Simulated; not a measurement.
# Al2O3: energy over the lattice constants a and c, part 4 of 4

A grid of calculations on Al₂O₃ (R3m, No. 160; 5 atoms in the cell), to see where the energy is lowest and how it rises around there.

DFT PBEsol, scalar-relativistic, plane waves, PAW. Earlier steps stand in the parts before.

## 10. Point (3.156 Å, 17.79 Å)

input.yaml

```yaml
crystal:
  lattice:
    - [1.57825, 0.9112030623, 5.9285333333]
    - [-1.57825, 0.9112030623, 5.9285333333]
    - [0.0, -1.8224061247, 5.9285333333]
  atoms:
    - { symbol: Al, position: [0.8070651802, 0.8070651802, 0.8070651802] }
    - { symbol: Al, position: [0.3067248796, 0.3067248796, 0.3067248796] }
    - { symbol: O, position: [0.9717880947, 0.9717880947, 0.9717880947] }
    - { symbol: O, position: [0.4178820208, 0.4178820208, 0.4178820208] }
    - { symbol: O, position: [0.1935388047, 0.1935388047, 0.1935388047] }
basis:
  ecutwfc: 520.0
kpoints:
  mp_grid: { grid: [9, 9, 9] }
hamiltonian:
  xc: pbesol
scf:
  occupations: { method: gaussian, width: 0.05 }
output:
  forces: true
  stress: true
  eigenvalues: true
  write_density: true
  write_potential: true
  elf: true
  volumetric_format: npy
```

Run with:

```sh
> dft run input.yaml --threads 1 --pin off --max-ram 2048MiB --backend cpu --events-out ev --progress --plain --runs-dir out
```

Log, shortened:

```text
[...]
SCF converged after 6 iterations
Free energy (F): -2738.470740 eV
[...]
E sigma→0 (E₀):  -2738.470740 eV
Fermi energy:    7.713078 eV
[...]
--- Forces (eV/Å), atoms counted from 1 ---
  atom   1  Al     0.00000000    -0.00000000     0.09497116
  atom   2  Al     0.00000000     0.00000000    -0.01212764
  atom   3  O      0.00000000    -0.00000000     0.00008560
[...]
--- Stress (GPa, compression-positive) ---
      -23.890262       0.000000       0.000000
        0.000000     -23.890262      -0.000000
        0.000000      -0.000000     -15.579828
  P = ⅓ Tr σ = -21.1201 GPa (-211.201 kbar)
--- Band table (eV; the first three rows and the last of 85) ---
  k-point 0: bands = ["-12.6311", "-11.1156", "-10.2018", "1.5400", "2.2879", "2.7802", "2.7802", "4.4787", "4.4787", "5.2261", "5.2261", "6.1952", "9.2310", "12.7724", "13.0867", "17.4761", "17.4761"]
[...]
```

It took 7.5 s on 1 thread of Intel Xeon 6975P-C (Granite Rapids), shared host; peak memory 0.43 GiB.

Axes a, b and c in the maps are those of this run's conventional cell (a, b, c = 3.156, 3.156, 17.786 Å).

Density in a lattice plane of the grid's cell (edges 3.16 and 17.79 Å, at 0.000 of the third edge), which holds Al and O.

Ten even steps from ' ' (0.03 e/Å³) to '@' (7.38 e/Å³):
```
**::      ::
            
            
            
            
            
            
            
            
            
--..      ..
##::      ::
            
            
            
@@--      --
..          
            
            
==..      ..
```
Columns run along the first of these edges and rows up along the second, over one cell in 6 and 20 even steps from the bottom left corner. Atoms in the plane (fractional): Al at (1.00, 0.81), Al at (1.00, 0.31), O at (1.00, 0.97), O at (1.00, 0.42), O at (0.00, 0.19).

ELF in the same plane.

Values, 12 rows by 6 columns:
```
0.57 0.31 0.09 0.15 0.09 0.31
0.01 0.18 0.45 0.43 0.45 0.18
0.11 0.27 0.54 0.62 0.54 0.27
0.03 0.10 0.40 0.58 0.40 0.10
0.01 0.04 0.08 0.11 0.08 0.04
0.05 0.08 0.45 0.78 0.45 0.08
0.28 0.79 0.54 0.08 0.54 0.79
0.01 0.06 0.40 0.55 0.40 0.06
0.79 0.44 0.09 0.12 0.09 0.44
0.77 0.81 0.45 0.10 0.45 0.81
0.02 0.08 0.53 0.77 0.54 0.08
0.83 0.80 0.41 0.08 0.41 0.80
```
Columns run along the first of these edges and rows up along the second, over one cell in 6 and 12 even steps from the bottom left corner. Atoms in the plane (fractional): Al at (1.00, 0.81), Al at (1.00, 0.31), O at (1.00, 0.97), O at (1.00, 0.42), O at (0.00, 0.19).

Both are smooth fields of the valence electrons: close to the nuclei they are not physical.

Outside the cores ELF peaks at 0.87 on the O–Al line, 0.7 Å from O; 0.86 in the shell around O, 0.6 Å from O.

On the map this point reads 86 meV/atom.

## 11. Point (3.227 Å, 18.25 Å)

Changes to input.yaml since step 10:

```diff
@@ -2,5 +2,5 @@
   lattice:
-    - [1.57825, 0.9112030623, 5.9285333333]
-    - [-1.57825, 0.9112030623, 5.9285333333]
-    - [0.0, -1.8224061247, 5.9285333333]
+    - [1.61345, 0.9315257918, 6.0825333333]
+    - [-1.61345, 0.9315257918, 6.0825333333]
+    - [0.0, -1.8630515836, 6.0825333333]
   atoms:
```

Run with:

```sh
> dft run input.yaml --threads 1 --pin off --max-ram 2048MiB --backend cpu --events-out ev --progress --plain --runs-dir out
```

Log, shortened:

```text
[...]
SCF converged after 6 iterations
Free energy (F): -2737.892846 eV
[...]
E sigma→0 (E₀):  -2737.892846 eV
Fermi energy:    6.662302 eV
[...]
--- Forces (eV/Å), atoms counted from 1 ---
  atom   1  Al     0.00000000     0.00000000     0.09212621
  atom   2  Al     0.00000000     0.00000000     0.01795337
  atom   3  O      0.00000000    -0.00000000     0.00575759
[...]
--- Stress (GPa, compression-positive) ---
      -31.740229      -0.000000      -0.000000
       -0.000000     -31.740229      -0.000000
       -0.000000      -0.000000     -23.504998
  P = ⅓ Tr σ = -28.9952 GPa (-289.952 kbar)
--- Band table (eV; the first three rows and the last of 85) ---
  k-point 0: bands = ["-12.9996", "-11.6014", "-10.7428", "0.9856", "1.7494", "2.1531", "2.1531", "3.8857", "3.8857", "4.5411", "4.5411", "5.4082", "7.9164", "11.4263", "11.9782", "16.2122", "16.2122"]
[...]
```

Wall time 7.3 s (1 thread of Intel Xeon 6975P-C (Granite Rapids), shared host); peak memory 0.42 GiB.

The maps below are laid out on this run's own conventional cell (a, b, c = 3.227, 3.227, 18.248 Å).

Density in a lattice plane of the grid's cell (edges 3.23 and 18.25 Å, at 0.000 of the third edge), which holds Al and O.

Ten even steps from ' ' (0.03 e/Å³) to '@' (7.24 e/Å³):
```
**::      ::
            
            
            
            
            
            
            
            
            
::..      ..
##::      ::
            
            
            
@@--      --
..          
            
            
==..      ..
```
Columns run along the first of these edges and rows up along the second, over one cell in 6 and 20 even steps from the bottom left corner. Atoms in the plane (fractional): Al at (1.00, 0.81), Al at (0.00, 0.31), O at (1.00, 0.97), O at (0.00, 0.42), O at (0.00, 0.19).

ELF in the same plane.

Values, 12 rows by 6 columns:
```
0.56 0.29 0.08 0.14 0.08 0.28
0.01 0.19 0.43 0.41 0.43 0.19
0.13 0.27 0.52 0.61 0.52 0.27
0.03 0.10 0.38 0.56 0.38 0.10
0.01 0.03 0.08 0.10 0.08 0.03
0.05 0.08 0.44 0.77 0.44 0.08
0.25 0.79 0.52 0.08 0.52 0.79
0.06 0.08 0.39 0.52 0.38 0.08
0.78 0.42 0.09 0.11 0.08 0.42
0.76 0.79 0.44 0.11 0.44 0.79
0.01 0.08 0.52 0.76 0.52 0.07
0.83 0.80 0.40 0.08 0.39 0.80
```
Columns run along the first of these edges and rows up along the second, over one cell in 6 and 12 even steps from the bottom left corner. Atoms in the plane (fractional): Al at (1.00, 0.81), Al at (0.00, 0.31), O at (1.00, 0.97), O at (0.00, 0.42), O at (0.00, 0.19).

Both are smooth fields of the valence electrons: close to the nuclei they are not physical.

Maxima of ELF outside the ion cores: 0.86 on the O–Al line, 0.7 Å from O; 0.86 in the shell around O, 0.6 Å from O.

On the map this point reads 202 meV/atom.

## 12. Point (3.086 Å, 18.25 Å)

Changes to input.yaml since step 11:

```diff
@@ -2,5 +2,5 @@
   lattice:
-    - [1.61345, 0.9315257918, 6.0825333333]
-    - [-1.61345, 0.9315257918, 6.0825333333]
-    - [0.0, -1.8630515836, 6.0825333333]
+    - [1.54305, 0.8908803329, 6.0825333333]
+    - [-1.54305, 0.8908803329, 6.0825333333]
+    - [0.0, -1.7817606657, 6.0825333333]
   atoms:
@@ -23,5 +23 @@
   eigenvalues: true
-  write_density: true
-  write_potential: true
-  elf: true
-  volumetric_format: npy
```

Run with:

```sh
> dft run input.yaml --threads 1 --pin off --max-ram 2048MiB --backend cpu --events-out ev --progress --plain --runs-dir out
```

Log, shortened:

```text
Warning: RAYON_NUM_THREADS=1 ignored (pool sized by the plan → 1); use --threads N
[...]
[... 4 set-up lines as earlier in the session ...]
[...]
Crystal: 5 atoms, lattice volume = 50.169 Å³
[...]
  atom   5  O      0.00000000    -0.00000000    -0.19032121
[...]
--- Stress (GPa, compression-positive) ---
      -15.853394       0.000000       0.000000
        0.000000     -15.853394      -0.000000
        0.000000      -0.000000     -20.312468
  P = ⅓ Tr σ = -17.3398 GPa (-173.398 kbar)
--- Band table (eV; the first three rows and the last of 85) ---
  k-point 0: bands = ["-12.8203", "-11.1199", "-9.9912", "1.7322", "2.1607", "2.5760", "2.5760", "4.9010", "4.9010", "5.6183", "5.6183", "6.3492", "9.6789", "13.1362", "13.5644", "18.0587"]
[...]
```

Wall time 4.5 s (1 thread of Intel Xeon 6975P-C (Granite Rapids), shared host); peak memory 0.42 GiB.

Energy on the map's scale: 58 meV/atom.

## 13. The run at (3.156 Å, 18.25 Å)

Changes to input.yaml since step 12:

```diff
@@ -2,5 +2,5 @@
   lattice:
-    - [1.54305, 0.8908803329, 6.0825333333]
-    - [-1.54305, 0.8908803329, 6.0825333333]
-    - [0.0, -1.7817606657, 6.0825333333]
+    - [1.57825, 0.9112030623, 6.0825333333]
+    - [-1.57825, 0.9112030623, 6.0825333333]
+    - [0.0, -1.8224061247, 6.0825333333]
   atoms:
```

Run with:

```sh
> dft run input.yaml --threads 1 --pin off --max-ram 2048MiB --backend cpu --events-out ev --progress --plain --runs-dir out
```

Log, shortened:

```text
Warning: RAYON_NUM_THREADS=1 ignored (pool sized by the plan → 1); use --threads N
[...]
[... 4 set-up lines as earlier in the session ...]
[...]
Crystal: 5 atoms, lattice volume = 52.484 Å³
[...]
  atom   5  O      0.00000000     0.00000000    -0.28479838
[...]
--- Stress (GPa, compression-positive) ---
      -24.906383       0.000000       0.000000
        0.000000     -24.906383      -0.000000
        0.000000      -0.000000     -22.040338
  P = ⅓ Tr σ = -23.9510 GPa (-239.510 kbar)
--- Band table (eV; the first three rows and the last of 85) ---
  k-point 0: bands = ["-12.9061", "-11.3687", "-10.3740", "1.3513", "1.9552", "2.3585", "2.3585", "4.3744", "4.3744", "5.0591", "5.0591", "5.8665", "8.7739", "12.2502", "12.7389", "17.1091"]
[...]
```

Wall time 6.3 s (1 thread of Intel Xeon 6975P-C (Granite Rapids), shared host); peak memory 0.41 GiB.

That is 118 meV/atom from the zero.

## 14. All points together

49 points were computed. Energies in meV/atom, from the relaxed crystal:

| lattice constant c (Å) ↓, lattice constant a (and b) (Å) → | 2.805 | 2.875 | 2.945 | 3.016 | 3.086 | 3.156 | 3.227 |
| --- | --- | --- | --- | --- | --- | --- | --- |
| 18.71 | 223 | 117 | 67 | 62 | 95 | 159 | 247 |
| 18.25 | 203 | 92 | 38 | 29 | 58 | 118 | 202 |
| 17.79 | 198 | 82 | 22 | 8 | 32 | 86 | 166 |
| 17.32 | 210 | 87 | 20 | 0 | 18 | 67 | 141 |
| 16.86 | 243 | 111 | 36 | 9 | 19 | 61 | 128 |
| 16.40 | 299 | 158 | 73 | 36 | 38 | 72 | 131 |
| 15.94 | 383 | 230 | 134 | 87 | 79 | 103 | 154 |

The pressure (GPa) at each point:

```
lattice constant c (Å) ↓, lattice constant a (and b) (Å) →  2.805  2.875  2.945  3.016  3.086  3.156  3.227
                                                     18.71     28     11     −2    −12    −20    −26    −31
                                                     18.25     33     16      2     −9    −17    −24    −29
                                                     17.79     40     21      7     −5    −14    −21    −27
                                                     17.32     48     28     12      0    −10    −18    −24
                                                     16.86     57     36     19      6     −5    −13    −20
                                                     16.40     67     45     27     13      1     −8    −15
                                                     15.94     80     56     37     21      9     −1     −9
```

## 15. What came out

What follows sums up all 4 parts. Changes of volume or cell count from the first structure of part 1.

| quantity | value |
| --- | --- |
| relaxed cell (conventional) | a = 3.016 Å, b = 3.016 Å, c = 17.324 Å, α = 90.00°, β = 90.00°, γ = 120.00° |
| space group (0.01 Å) | R3m (No. 160) |
| volume | 9.10 Å³/atom |
| lowest point | (3.016 Å, 17.32 Å), 0 meV/atom |
| highest computed point | (2.805 Å, 15.94 Å), 383 meV/atom above the lowest |
| pressure (GPa) | −31 at (3.227 Å, 18.71 Å) to 80 at (2.805 Å, 15.94 Å); 0 at the lowest point |
| time for all points | 4.3 min on 1 thread, shared host |

**Reading.** The relaxed volume is 1.1 % larger than at the start. The lowest computed point is at (3.016 Å, 17.32 Å), which is the relaxed crystal itself. The grid shows no other well, apart from its symmetry copies. The highest computed point, (2.805 Å, 15.94 Å), lies 383 meV/atom above the lowest. Round the minimum the valley is somewhat tilted: raising lattice constant a (and b) shifts the best value of lattice constant c downwards (coupling k₁₂/√(k₁₁k₂₂) about 0.3). A rigid map gives upper bounds: relaxing the other coordinates can only lower a point.
